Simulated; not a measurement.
# LaBi2ClO4: from the listed structure to its properties, part 3 of 4

Aim: for LaBi2ClO4, find the equilibrium cell and see whether it has a gap, which orbitals make up the states near it and how charge is shared.

DFT LDA, scalar-relativistic, plane waves, PAW.

## (4) Second relaxation

Contents of input.yaml:

```yaml
crystal:
  lattice:
    - [3.8980980696, 0.0, 0.0]
    - [0.0, 3.8980980696, 0.0]
    - [0.0, 0.0, 8.8706755688]
  atoms:
    - { symbol: La, position: [0.0, 0.0, 0.0] }
    - { symbol: Bi, position: [0.5, 0.5, 0.2891694638] }
    - { symbol: Bi, position: [0.5, 0.5, 0.7108305362] }
    - { symbol: Cl, position: [0.0, 0.0, 0.5] }
    - { symbol: O, position: [0.0, 0.5, 0.1683483047] }
    - { symbol: O, position: [0.0, 0.5, 0.8316516953] }
    - { symbol: O, position: [0.5, 0.0, 0.1683483047] }
    - { symbol: O, position: [0.5, 0.0, 0.8316516953] }
basis:
  ecutwfc: 420
kpoints:
  mp_grid: { grid: [8, 8, 4] }
hamiltonian:
  xc: lda
scf:
  occupations: { method: gaussian, width: 0.02 }
output:
  forces: true
  stress: true
  eigenvalues: true
relax:
  adjacent_minimum: "off"
  f_tol: 0.005
  max_steps: 80
  cell: { stress_tol: 0.05 }
```

On the command line:

```console
dft run input.yaml --threads 2 --pin off --max-ram 5120MiB --backend cpu --events-out ev --progress --plain --runs-dir out
```

Log:

```text
Warning: RAYON_NUM_THREADS=2 ignored (pool sized by the plan → 2); use --threads N
Engine: dft, x86_64-unknown-linux-gnu
Pseudopotentials: kind: paw
Pseudopotential: La, paw, valence charge 11, recommended cutoff 420 eV (normal), La.paw
Pseudopotential: Bi, paw, valence charge 15, recommended cutoff 420 eV (normal), Bi.paw
Pseudopotential: Cl, paw, valence charge 7, recommended cutoff 420 eV (normal), Cl.paw
Pseudopotential: O, paw, valence charge 6, recommended cutoff 420 eV (normal), O.paw
Functional definition: SPW92
  exchange = slater_x
  correlation = pw_c
Crystal: 8 atoms, lattice volume = 134.791 Å³
Basis set: ecut = 420 eV, 2653 PW (Γ)
Bands: 44, of which v1, the nominal top of the filled ones, is band 36 counted from 1 (35 counted from 0)
Symmetry: 16 space group operations
Space group: P4/mmm (ITA 123), of the structure as read, at distance tolerance 5.1e-5 Å
k-points: 45 of 256
Non-local potential: La, projectors of the file, l = 0: 3, l = 1: 2, l = 2: 2, l = 3: 3
Non-local potential: Bi, projectors of the file, l = 0: 2, l = 1: 2, l = 2: 2, l = 3: 2
Non-local potential: Cl, projectors of the file, l = 0: 2, l = 1: 2, l = 2: 2
Non-local potential: O, projectors of the file, l = 0: 2, l = 1: 2, l = 2: 1
PAW form: soft (Blöchl's): semilocal exchange-correlation on the pseudo side does not see the compensation charge
PAW frozen core: La, regenerated for the run's functional, and the local potential with it (the file was generated under x = pbe(κ = 0.804, μ = 0.2195149727645171), c = pbe(β = 0.06672455060314922))
PAW frozen core: Bi, regenerated for the run's functional, and the local potential with it (the file was generated under x = pbe(κ = 0.804, μ = 0.2195149727645171), c = pbe(β = 0.06672455060314922))
PAW frozen core: Cl, regenerated for the run's functional, and the local potential with it (the file was generated under x = pbe(κ = 0.804, μ = 0.2195149727645171), c = pbe(β = 0.06672455060314922))
PAW frozen core: O, regenerated for the run's functional, and the local potential with it (the file was generated under x = pbe(κ = 0.804, μ = 0.2195149727645171), c = pbe(β = 0.06672455060314922))
PAW one-centre angular grid: La, 590 points (default); XC on 64 Gauss nodes
PAW one-centre angular grid: Bi, 590 points (default); XC on 64 Gauss nodes
PAW one-centre angular grid: Cl, 110 points (default); XC on 64 Gauss nodes
PAW one-centre angular grid: O, 110 points (default); XC on 64 Gauss nodes
Initial density: superposition of atomic densities (neutral atoms: chi_scale 0, normalization atom), corrected by the library's trained network
Initial wavefunctions: pseudopotential atomic-orbital guess
Functional: x = slater, c = lda
SCF iter   1: F=—  HF=-33519.296489 eV  |F-HF|=—  |Δ(HF+E_count)|=         —  Δρ=1.44e-2  dr2=2.71e-1  ethr=1.77e-3  ⟨swp⟩=6.1  Hψ=8237  notcnv=0
preconditioner: auto → Resta (q_TF=auto, 2.458 Å⁻¹)  ε∞=3.9  [insulator: Δε(μ)=0.966 eV  Ē_g=15.794 eV  σ=0.020 eV  W_gap=1.00  n_scr=38 (ndim 8)  ℏωp=26.8 eV  f_vac=0.014  D(μ)=0.00/eV (n_scr^D=0)  ε∞_Penn≈3.9]
SCF iter   2: F=—  HF=-33519.238140 eV  |F-HF|=—  |Δ(HF+E_count)|=   5.83e-2  Δρ=5.69e-3  dr2=3.50e-2  ethr=3.76e-4  ⟨swp⟩=2.7  Hψ=3672  notcnv=0  defer=141
SCF iter   3: F=—  HF=-33519.231112 eV  |F-HF|=—  |Δ(HF+E_count)|=   7.03e-3  Δρ=1.99e-3  dr2=4.20e-3  ethr=4.86e-5  ⟨swp⟩=2.9  Hψ=3069  notcnv=0  defer=141
SCF iter   4: F=—  HF=-33519.229953 eV  |F-HF|=—  |Δ(HF+E_count)|=   1.16e-3  Δρ=5.45e-4  dr2=4.09e-4  ethr=5.83e-6  ⟨swp⟩=2.2  Hψ=3372  notcnv=0  defer=141
SCF iter   5: F=—  HF=-33519.229867 eV  |F-HF|=—  |Δ(HF+E_count)|=   8.59e-5  Δρ=9.42e-5  dr2=1.47e-5  ethr=5.68e-7  ⟨swp⟩=2.0  Hψ=2628  notcnv=0  defer=141
SCF iter   6: F=—  HF=-33519.229865 eV  |F-HF|=—  |Δ(HF+E_count)|=   1.81e-6  Δρ=2.51e-5  dr2=1.05e-6  ethr=2.05e-8  ⟨swp⟩=2.3  Hψ=3239  notcnv=0  defer=141
SCF iter   7: F=-33519.229865 eV  HF=-33519.229865 eV  |F-HF|=9.24e-10  |Δ(HF+E_count)|=   2.39e-7  Δρ=5.75e-6  dr2=5.99e-8  ethr=1.39e-10  ⟨swp⟩=11.4  Hψ=10811  notcnv=0
SCF 1 converged in 7 iterations: F = -33519.229865 eV  dr2 = 5.99e-8
relax step   1: F+E_penalty+E_count = -33519.22986508 eV  Δ(F+E_penalty+E_count) = +0.000e0 eV  max|allowed force component| = 1.208e-3 eV/Å  Δτ_max = 0.0000 Å  P = -0.003 GPa  Ω = 134.791 Å³  (7 SCF iters, dr2 threshold 1.00e-7 eV, accepted)
Initial density: handed on by an earlier stage of this run
Initial wavefunctions: pseudopotential atomic-orbital guess (no wavefunctions were taken with the density)
iter 1 solved again at ethr=2.86e-8 eV; its pass at ethr=3.10e-3 eV (dr2=2.06e-5 eV) is discarded
SCF iter   1: F=—  HF=-33519.229862 eV  |F-HF|=—  |Δ(HF+E_count)|=         —  Δρ=5.78e-6  dr2=6.01e-8  ethr=2.86e-8  ⟨swp⟩=4.0  Hψ=15932  notcnv=0
preconditioner: auto → Resta (q_TF=auto, 2.458 Å⁻¹)  ε∞=3.8  [insulator: Δε(μ)=1.127 eV  Ē_g=15.922 eV  σ=0.020 eV  W_gap=1.00  n_scr=38 (ndim 8)  ℏωp=26.8 eV  f_vac=0.011  D(μ)=0.00/eV (n_scr^D=0)  ε∞_Penn≈3.8]
SCF iter   2: F=—  HF=-33519.229865 eV  |F-HF|=—  |Δ(HF+E_count)|=   3.11e-6  Δρ=3.24e-6  dr2=2.04e-8  ethr=8.35e-11  ⟨swp⟩=2.1  Hψ=3242  notcnv=0
SCF iter   3: F=—  HF=-33519.229865 eV  |F-HF|=—  |Δ(HF+E_count)|=   9.28e-9  Δρ=2.52e-6  dr2=1.00e-8  ethr=2.83e-11  ⟨swp⟩=2.0  Hψ=2725  notcnv=0
SCF iter   4: F=—  HF=-33519.229865 eV  |F-HF|=—  |Δ(HF+E_count)|=   1.36e-9  Δρ=4.56e-7  dr2=4.59e-10  ethr=1.39e-11  ⟨swp⟩=2.0  Hψ=2690  notcnv=0
SCF iter   5: F=-33519.229865 eV  HF=-33519.229865 eV  |F-HF|=7.28e-12  |Δ(HF+E_count)|=  2.47e-10  Δρ=1.23e-7  dr2=1.54e-11  ethr=1.00e-12  ⟨swp⟩=4.0  Hψ=8831  notcnv=0
SCF 2 converged in 5 iterations: F = -33519.229865 eV  dr2 = 1.54e-11
relax step   2: F+E_penalty+E_count = -33519.22986510 eV  Δ(F+E_penalty+E_count) = -1.694e-8 eV  max|allowed force component| = 1.194e-3 eV/Å  Δτ_max = 0.0000 Å  P = -0.003 GPa  Ω = 134.791 Å³  stress off target by 4.77e-3 GPa  SCF on the basis re-selected at this cell (its energy is not comparable with the rows above)  (5 SCF iters)
basis re-selected at this cell: Δ(F+E_penalty+E_count) = -1.694e-8 eV, ΔP = -0.000 GPa vs the last step (what re-selecting the basis moved, of the pressure what is left beyond the Pulay correction that the steps carried, after the strain that the cell walked since its last selection, with what the two solves' SCF thresholds leave and, on support functions, any second-order correction that the steps lacked; it is no measure of the basis error at this ecutwfc). This SCF's stress stands 4.77e-3 GPa from its target on what of the cell is left free (relax.cell.stress_tol is 5.00e-2 GPa) and its largest allowed force component is 1.19e-3 eV/Å (relax.f_tol is 5.00e-3 eV/Å): within both
SCF converged after 5 iterations
Free energy (F): -33519.229865 eV
Harris-Foulkes:  -33519.229865 eV  (|F-HF|=7.28e-12)
Internal energy: -33519.229865 eV  (E = F + TS)
E sigma→0 (E₀):  -33519.229865 eV
Fermi energy:    9.432069 eV
--- Per-component energies (eV) ---
  E_band       = -182.357446
  E_kinetic    = 1659.800447
  E_local      = -5083.799646  (includes V_loc(G=0)·N_el)
  E_nonlocal   = 1467.741145
  E_hartree    = 1752.477792
  E_xc         = -838.696648
  E_vxc        = -935.406767  (∫ρ·V_xc dr)
  E_paw        = -27166.323450  (= ΣΔE_a)
  E_vpaw       = -795.657117  (= ΣTr[D̂ρ^β])
  E_aug_tail   = 0.008911  (compensation charges beyond the density's cutoff)
  E_ewald      = -5311.329540
  E_core_change = 0.891124  (= ΣΔE_core)
  E_smearing   = -0.000000  (= −TS)
  E_closure    = 0.000000  (closes the sum)
  Σ components = -33519.229865   (vs F -33519.229865, Δ=0.00e0)
--- Forces (eV/Å), atoms counted from 1 ---
  atom   1  La     0.00000000     0.00000000     0.00000000
  atom   2  Bi     0.00000000     0.00000000    -0.00119431
  atom   3  Bi     0.00000000     0.00000000     0.00119431
  atom   4  Cl    -0.00000000    -0.00000000     0.00000000
  atom   5  O      0.00000000     0.00000000     0.00072898
  atom   6  O      0.00000000     0.00000000    -0.00072898
  atom   7  O      0.00000000     0.00000000     0.00072898
  atom   8  O      0.00000000     0.00000000    -0.00072898
  max |Σ_I F_I| component: 2.17e-19 eV/Å
--- Stress (GPa, compression-positive) ---
       -0.001622       0.000000       0.000000
        0.000000      -0.001622       0.000000
        0.000000       0.000000      -0.004775
  P = ⅓ Tr σ = -0.0027 GPa (-0.027 kbar)
--- Band table (eV; the first three rows and the last of 45) ---
  k-point 0: bands = ["-20.3878", "-12.9002", "-12.8965", "-12.7521", "-12.7265", "-12.7265", "-12.7177", "-12.7157", "-12.7157", "-12.6043", "-12.6034", "-9.2153", "-8.5329", "-6.5093", "-6.2954", "-4.8476", "-4.1247", "-4.1247", "-3.1819", "0.8671", "1.2493", "4.6346", "4.6346", "5.1443", "5.1443", "6.3729", "6.7256", "7.2604", "7.3599", "7.3599", "7.7639", "7.7639", "7.7922", "8.4327", "8.4327", "8.4928", "9.9955", "12.9208", "14.4882", "14.4882", "14.5031", "14.5619", "14.6994", "14.6994"]
  k-point 1: bands = ["-20.3878", "-12.8997", "-12.8970", "-12.7520", "-12.7261", "-12.7261", "-12.7178", "-12.7161", "-12.7161", "-12.6043", "-12.6034", "-9.2239", "-8.5193", "-6.5093", "-6.2954", "-4.8716", "-4.1247", "-4.1247", "-3.1546", "0.8426", "1.2599", "4.5922", "4.5922", "5.2076", "5.2076", "6.3756", "6.7983", "7.2476", "7.3315", "7.3315", "7.7711", "7.7711", "7.7863", "8.3476", "8.4234", "8.4234", "10.1898", "12.6401", "14.4448", "14.4448", "14.5031", "14.6556", "14.8169", "14.8169"]
  k-point 2: bands = ["-20.3878", "-12.8990", "-12.8977", "-12.7519", "-12.7256", "-12.7256", "-12.7178", "-12.7166", "-12.7166", "-12.6043", "-12.6034", "-9.2322", "-8.5060", "-6.5093", "-6.2954", "-4.8951", "-4.1246", "-4.1246", "-3.1277", "0.8192", "1.2694", "4.5567", "4.5567", "5.2646", "5.2646", "6.3786", "6.8800", "7.2374", "7.3027", "7.3027", "7.7778", "7.7778", "7.7810", "8.2041", "8.4137", "8.4137", "10.3979", "12.3570", "14.4212", "14.4212", "14.5031", "14.7375", "14.8681", "14.8681"]
  k-point 44: bands = ["-20.2218", "-12.8396", "-12.8396", "-12.8395", "-12.8395", "-12.7042", "-12.6687", "-12.6449", "-12.6395", "-12.6382", "-12.6376", "-8.1041", "-8.1041", "-7.2313", "-7.2313", "-4.4778", "-4.3320", "-3.2552", "-3.2552", "-1.5059", "-1.4336", "5.2521", "5.2521", "5.5121", "5.8636", "6.4340", "6.5723", "6.5723", "7.1552", "7.1552", "7.3355", "7.4225", "8.1548", "8.2398", "8.4288", "8.6297", "13.1749", "13.1749", "13.4676", "13.9020", "14.2518", "14.2518", "14.4996", "14.4996"]
--- Relaxed structure (1 steps of the walk, 1 accepted, 1 SCFs on fresh bases) ---
  F+E_penalty+E_count = -33519.22986510 eV   max|allowed force component| = 1.194e-3 eV/Å   (the final SCF, on the basis selected at the relaxed cell)
  cell:  # Å, volume = 134.7914 Å³
    - [3.8980980696, 0.0, 0.0]
    - [0.0, 3.8980980696, 0.0]
    - [0.0, 0.0, 8.8706755688]
  atoms:
    - { symbol: La, position: [0.0, 0.0, 0.0] }
    - { symbol: Bi, position: [0.5000000000000001, 0.5000000000000001, 0.2891694638000001] }
    - { symbol: Bi, position: [0.5000000000000001, 0.5000000000000001, 0.7108305362000001] }
    - { symbol: Cl, position: [0.0, 0.0, 0.5000000000000001] }
    - { symbol: O, position: [0.0, 0.5000000000000001, 0.16834830470000003] }
    - { symbol: O, position: [0.0, 0.5000000000000001, 0.8316516953000002] }
    - { symbol: O, position: [0.5000000000000001, 0.0, 0.16834830470000003] }
    - { symbol: O, position: [0.5000000000000001, 0.0, 0.8316516953000002] }
```

It took 34 s on 2 threads of Intel Xeon at 2.50GHz (Skylake/Cascade Lake), shared host; peak memory 0.58 GiB.

Step by step:

```
step  E - E(step 1) (eV/cell)  largest force component (eV/Å)  pressure (GPa)  volume (Å³)
   1                   0.0000                          0.0012            0.00       134.79
   2                   0.0000                          0.0012            0.00       134.79
```

Step 1 is the start. Step 2 repeats the geometry before it on a plane-wave basis chosen anew for that cell, so its energy need not be comparable with the rows above.

|  | before | after | change |
| --- | --- | --- | --- |
| a (Å) | 3.898 | 3.898 | 0.0 % |
| b (Å) | 3.898 | 3.898 | 0.0 % |
| c (Å) | 8.871 | 8.871 | 0.0 % |
| volume (Å³/atom) | 16.85 | 16.85 | 0.0 % |
| shortest distance (Å) | 2.224 | 2.224 | 0.0 % |
| space group (0.01 Å) | P4/mmm | P4/mmm | same |

The run keeps the 16 symmetry operations of the start, so it could not have lowered the symmetry.

[end of part 3 of 4]
